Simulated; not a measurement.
# C₃H₁₂FN₃Ti: one molecule under many settings, part 2 of 2

Gaussian basis; the settings change from run to run. The steps go on from the part before.

## Step 8: rPW86-PBE/cc-pVDZ

Options: finite nuclei, a point charge of 2.00 e beside it, D3(BJ) dispersion.

Input file in.yaml:

```yaml
crystal:
  periodic: [false, false, false]
  atoms:
    - {symbol: C, position_ang: [2.138936, 1.331675, 0.712623]}
    - {symbol: N, position_ang: [1.381698, 0.259222, 0.107921]}
    - {symbol: Ti, position_ang: [-0.399911, -0.147668, 0.553281]}
    - {symbol: F, position_ang: [-0.677241, -0.105475, 2.326808]}
    - {symbol: N, position_ang: [-1.488230, 1.090465, -0.351227]}
    - {symbol: C, position_ang: [-1.237835, 2.044043, -1.405727]}
    - {symbol: N, position_ang: [-0.744605, -1.844194, -0.180801]}
    - {symbol: C, position_ang: [-0.292815, -3.077824, 0.422015]}
    - {symbol: H, position_ang: [3.004921, 0.966441, 1.277852]}
    - {symbol: H, position_ang: [1.509950, 1.885991, 1.415712]}
    - {symbol: H, position_ang: [2.500546, 2.052970, -0.031083]}
    - {symbol: H, position_ang: [1.931148, -0.304584, -0.524994]}
    - {symbol: H, position_ang: [-2.426110, 1.188930, 0.025910]}
    - {symbol: H, position_ang: [-0.207587, 1.942061, -1.749890]}
    - {symbol: H, position_ang: [-1.893402, 1.881912, -2.270699]}
    - {symbol: H, position_ang: [-1.378043, 3.080147, -1.072946]}
    - {symbol: H, position_ang: [-1.336434, -1.991829, -0.985686]}
    - {symbol: H, position_ang: [0.340899, -3.661553, -0.257711]}
    - {symbol: H, position_ang: [0.306197, -2.863799, 1.312476]}
    - {symbol: H, position_ang: [-1.123983, -3.717528, 0.742366]}
basis:
  gaussian: {orbitals: cc-pVDZ, nuclear_model: gaussian, point_charges: [{charge: 2.00, position_ang: [6.512, -0.818, -0.250]}]}
hamiltonian: {xc: {name: rPW86-PBE}, dispersion: d3bj}
```

Run with:

```bash
$ dft run in.yaml --threads 4 --pin off --events-out ev --progress --plain --max-ram 46080MiB --backend cpu
```

The program printed:

```text
Functional definition: rPW86-PBE
  name "rPW86-PBE"
  cite "Murray, Lee & Langreth, J. Chem. Theory Comput. 5, 2754 (2009) doi:10.1021/ct900365q"
  cite "Perdew, Burke & Ernzerhof, Phys. Rev. Lett. 77, 3865 (1996) doi:10.1103/PhysRevLett.77.3865"
  parent pbe
  exchange = rpw86_x
  correlation = pbe_c
2431 factors; their error is unknown
mean field evaluation 1: about -33622.4505 eV, gradient 1.1e2 eV
mean field evaluation 2: about -33266.4857 eV, gradient 4.5e2 eV
mean field evaluation 4: about -33621.4697 eV, gradient 1.3e2 eV
mean field evaluation 8: about -33650.7822 eV, gradient 3.0e-3 eV
mean field -33650.78224630 eV, -1236.6434382322 hartree, gradient 1.8e-5 eV, S^2 0.000000; 0 other end points of the search recorded, 0 dependent functions left out
reference -33650.78244164 eV, -1236.6434454108 hartree; 41, 41 occupied and 160, 160 virtual orbitals, 2431 factors
Total energy: -33651.26563072 eV, -1236.6612022817 hartree
```

It took 7 s on 4 threads of AMD EPYC 7R13, shared host; peak memory 0.53 GiB.

## Step 9: BLYP/pcseg-2

Options: multiplicity 3, atoms shaken by 0.08 Å, the search for lower states set to light.

Input file in.yaml:

```yaml
crystal:
  periodic: [false, false, false]
  atoms:
    - {symbol: C, position_ang: [2.098715, 1.494919, 0.719249]}
    - {symbol: N, position_ang: [1.395121, 0.432189, 0.036653]}
    - {symbol: Ti, position_ang: [-0.511259, -0.094424, 0.420961]}
    - {symbol: F, position_ang: [-0.623688, -0.055635, 2.211239]}
    - {symbol: N, position_ang: [-1.687193, 0.959513, -0.434519]}
    - {symbol: C, position_ang: [-1.271095, 1.898970, -1.366267]}
    - {symbol: N, position_ang: [-0.508001, -1.797056, -0.280817]}
    - {symbol: C, position_ang: [-0.224540, -3.130532, 0.307523]}
    - {symbol: H, position_ang: [3.076336, 0.974824, 1.200304]}
    - {symbol: H, position_ang: [1.461956, 1.974317, 1.548777]}
    - {symbol: H, position_ang: [2.546195, 2.030287, -0.014752]}
    - {symbol: H, position_ang: [1.885345, -0.338124, -0.521233]}
    - {symbol: H, position_ang: [-2.553889, 1.188811, -0.029270]}
    - {symbol: H, position_ang: [-0.148481, 1.999947, -1.756710]}
    - {symbol: H, position_ang: [-1.862001, 1.838827, -2.351734]}
    - {symbol: H, position_ang: [-1.398088, 3.165493, -1.032621]}
    - {symbol: H, position_ang: [-1.335671, -2.025456, -0.980024]}
    - {symbol: H, position_ang: [0.331879, -3.702396, -0.336997]}
    - {symbol: H, position_ang: [0.287270, -2.685154, 1.303980]}
    - {symbol: H, position_ang: [-1.152376, -3.809775, 0.798020]}
basis:
  gaussian: {orbitals: pcseg-2}
magnetization: {spin_polarized: true, initial_magnetization: 2}
hamiltonian: {xc: {name: BLYP}}
scf: {lower_state_search: light}
output: {forces: true}
```

Run with:

```bash
$ dft run in.yaml --threads 4 --pin off --events-out ev --progress --plain --max-ram 46080MiB --backend cuda --devices 0, --max-vram 37GiB
```

The program printed, cut to the lines that bear on the results:

```text
Functional definition: BLYP
  name "BLYP"
  cite "Becke, Phys. Rev. A 38, 3098 (1988) doi:10.1103/PhysRevA.38.3098"
  cite "Lee, Yang & Parr, Phys. Rev. B 37, 785 (1988) doi:10.1103/PhysRevB.37.785"
[...]
2152 factors; their error is unknown
[...]
mean field -33609.55210852 eV, -1235.1282586154 hartree, gradient 2.6e-6 eV, S^2 2.003987; 10 other end points of the search recorded, 0 dependent functions left out
[...]
reference -33609.55268350 eV, -1235.1282797455 hartree; 42, 40 occupied and 392, 394 virtual orbitals, 2152 factors
Total energy: -33609.55268350 eV, -1235.1282797455 hartree
Atom 0 at     2.098715     1.494919     0.719249 Å, force     0.535757    -3.945216     3.304543 eV/Å
Atom 1 at     1.395121     0.432189     0.036653 Å, force     0.390798    -0.745693    -0.169374 eV/Å
[...]
Atom 10 at     2.546195     2.030287    -0.014752 Å, force     1.232820     2.878978    -2.117563 eV/Å
Atom 11 at     1.885345    -0.338124    -0.521233 Å, force     0.243205     1.487357     0.652337 eV/Å
Atom 12 at    -2.553889     1.188811    -0.029270 Å, force    -1.921036     0.416754     0.461668 eV/Å
Atom 13 at    -0.148481     1.999947    -1.756710 Å, force    -1.804122    -1.026438     1.257576 eV/Å
Atom 14 at    -1.862001     1.838827    -2.351734 Å, force     0.421022     0.230082     0.867459 eV/Å
Atom 15 at    -1.398088     3.165493    -1.032621 Å, force     0.038261    -2.924121    -0.468469 eV/Å
Atom 16 at    -1.335671    -2.025456    -0.980024 Å, force     1.997208     1.038510     0.857215 eV/Å
Atom 17 at     0.331879    -3.702396    -0.336997 Å, force     1.690628    -1.643742    -1.213130 eV/Å
Atom 18 at     0.287270    -2.685154     1.303980 Å, force    -0.141895    -2.162581    -1.734993 eV/Å
Atom 19 at    -1.152376    -3.809775     0.798020 Å, force     1.702803     1.661937    -1.494821 eV/Å
Dipole moment:     0.426670     0.061622    -0.368490 e Å
```

Run time: 31 s. Hardware: 1 × H100 (card shared with other runs) with 4 threads of AMD EPYC 7R13, shared host; peak host memory 1.3 GiB.

Largest force 7.081 eV/Å, dipole 2.72 D, ⟨S²⟩ 2.004.

## Step 10: LC-wPBE/def2-SVPD

Set apart from the defaults: a point charge of -1.00 e beside it, high accuracy.

Input file in.yaml:

```yaml
crystal:
  periodic: [false, false, false]
  atoms:
    - {symbol: C, position_ang: [2.138936, 1.331675, 0.712623]}
    - {symbol: N, position_ang: [1.381698, 0.259222, 0.107921]}
    - {symbol: Ti, position_ang: [-0.399911, -0.147668, 0.553281]}
    - {symbol: F, position_ang: [-0.677241, -0.105475, 2.326808]}
    - {symbol: N, position_ang: [-1.488230, 1.090465, -0.351227]}
    - {symbol: C, position_ang: [-1.237835, 2.044043, -1.405727]}
    - {symbol: N, position_ang: [-0.744605, -1.844194, -0.180801]}
    - {symbol: C, position_ang: [-0.292815, -3.077824, 0.422015]}
    - {symbol: H, position_ang: [3.004921, 0.966441, 1.277852]}
    - {symbol: H, position_ang: [1.509950, 1.885991, 1.415712]}
    - {symbol: H, position_ang: [2.500546, 2.052970, -0.031083]}
    - {symbol: H, position_ang: [1.931148, -0.304584, -0.524994]}
    - {symbol: H, position_ang: [-2.426110, 1.188930, 0.025910]}
    - {symbol: H, position_ang: [-0.207587, 1.942061, -1.749890]}
    - {symbol: H, position_ang: [-1.893402, 1.881912, -2.270699]}
    - {symbol: H, position_ang: [-1.378043, 3.080147, -1.072946]}
    - {symbol: H, position_ang: [-1.336434, -1.991829, -0.985686]}
    - {symbol: H, position_ang: [0.340899, -3.661553, -0.257711]}
    - {symbol: H, position_ang: [0.306197, -2.863799, 1.312476]}
    - {symbol: H, position_ang: [-1.123983, -3.717528, 0.742366]}
basis:
  gaussian: {orbitals: def2-SVPD, point_charges: [{charge: -1.00, position_ang: [7.800, -0.037, -0.152]}]}
hamiltonian: {xc: {name: LC-wPBE}}
accuracy: high
output: {forces: true}
```

The command is unchanged.

The program printed, cut to the lines that bear on the results:

```text
Functional definition: LC-wPBE
  name "LC-wPBE"
  cite "Vydrov & Scuseria, J. Chem. Phys. 125, 234109 (2006) doi:10.1063/1.2409292"
  cite "Heyd & Scuseria, J. Chem. Phys. 120, 7274 (2004) doi:10.1063/1.1668634"
  cite "Ernzerhof & Perdew, J. Chem. Phys. 109, 3313 (1998) doi:10.1063/1.476928"
  cite "Perdew, Burke & Ernzerhof, Phys. Rev. Lett. 77, 3865 (1996) doi:10.1103/PhysRevLett.77.3865"
  parent pbe
[...]
5835 factors; integrals over basis functions are off by at most 5.4e-9 eV
1365 factors; integrals over basis functions are off by at most 2.3e-9 eV
[...]
mean field -33592.29340707 eV, -1234.4940130356 hartree, gradient 8.5e-8 eV, S^2 0.000000; 0 other end points of the search recorded, 0 dependent functions left out
[...]
reference -33592.29340707 eV, -1234.4940130356 hartree; 41, 41 occupied and 232, 232 virtual orbitals, 5835 factors
[...]
Atom 10 at     2.500546     2.052970    -0.031083 Å, force     0.062767     0.032568    -0.098686 eV/Å
Atom 11 at     1.931148    -0.304584    -0.524994 Å, force     0.079458    -0.130679    -0.098172 eV/Å
Atom 12 at    -2.426110     1.188930     0.025910 Å, force    -0.077204    -0.047374     0.060035 eV/Å
Atom 13 at    -0.207587     1.942061    -1.749890 Å, force     0.175700    -0.005638    -0.061601 eV/Å
Atom 14 at    -1.893402     1.881912    -2.270699 Å, force    -0.098312    -0.035141    -0.132566 eV/Å
Atom 15 at    -1.378043     3.080147    -1.072946 Å, force    -0.012196     0.151938     0.063955 eV/Å
Atom 16 at    -1.336434    -1.991829    -0.985686 Å, force    -0.046799     0.069125    -0.124409 eV/Å
Atom 17 at     0.340899    -3.661553    -0.257711 Å, force     0.097772    -0.064513    -0.083196 eV/Å
Atom 18 at     0.306197    -2.863799     1.312476 Å, force     0.109816     0.024868     0.126715 eV/Å
Atom 19 at    -1.123983    -3.717528     0.742366 Å, force    -0.152376    -0.091843     0.049794 eV/Å
Dipole moment:     0.325674    -0.011960    -0.490097 e Å
```

It took 14 s on 1 × H100 (card shared with other runs) with 4 threads of AMD EPYC 7R13, shared host; peak host memory 1.5 GiB.

Largest force 0.797 eV/Å, dipole 2.83 D.

## Step 11: The runs in one table

```csv
level,charge,multiplicity,geometry,functions,energy (eV),time
B2PLYP/def2-SVP,0,1,relaxed,189,-33692.220,78 s
BLYP/def2-SVP,0,1,shaken,189,-33596.833,12 s
wB97X-V/6-31G*,1,2,shaken,165,-33587.925,54 s
B3LYP5/def2-TZVP,0,1,"shaken, point charge",334,-33609.236,2.8 s
r2SCAN/6-31G,0,1,relaxed,116,-33602.886,14 s
revPBE/STO-3G,0,1,relaxed,65,-33234.788,2 s
rPW86-PBE/cc-pVDZ,0,1,"relaxed, point charge",201,-33651.266,7 s
BLYP/pcseg-2,0,3,shaken,434,-33609.553,31 s
LC-wPBE/def2-SVPD,0,1,"relaxed, point charge",273,-33592.293,14 s
```

## Step 12: Outcome

The summary covers parts 1 to 2.

| quantity | value |
| --- | --- |
| runs | 9 |
| quickest | revPBE/STO-3G, 2 s |
| slowest | B2PLYP/def2-SVP, 78 s |
| spread of total energies, same state and geometry | 457.4 eV |
| dipole, same state and geometry | 0.43 to 2.39 D |

In words: B2PLYP/def2-SVP took 39 times as long as revPBE/STO-3G. The jobs differ in tasks and options as well as level. Total energies at one charge and spin differ by 457 eV between levels, so only differences within one level mean anything. Some of these runs are scalar-relativistic and others not, which shifts the totals of all-electron atoms past neon by several eV an atom and more; core potentials, where a basis has them, take the core out of the total altogether. At the PBE0-D4/def2-TZVP geometry and in the same state, the sound runs without point charges leave forces up to 2.55 eV/Å (revPBE/STO-3G), against 14.5 eV/Å where the atoms were moved.
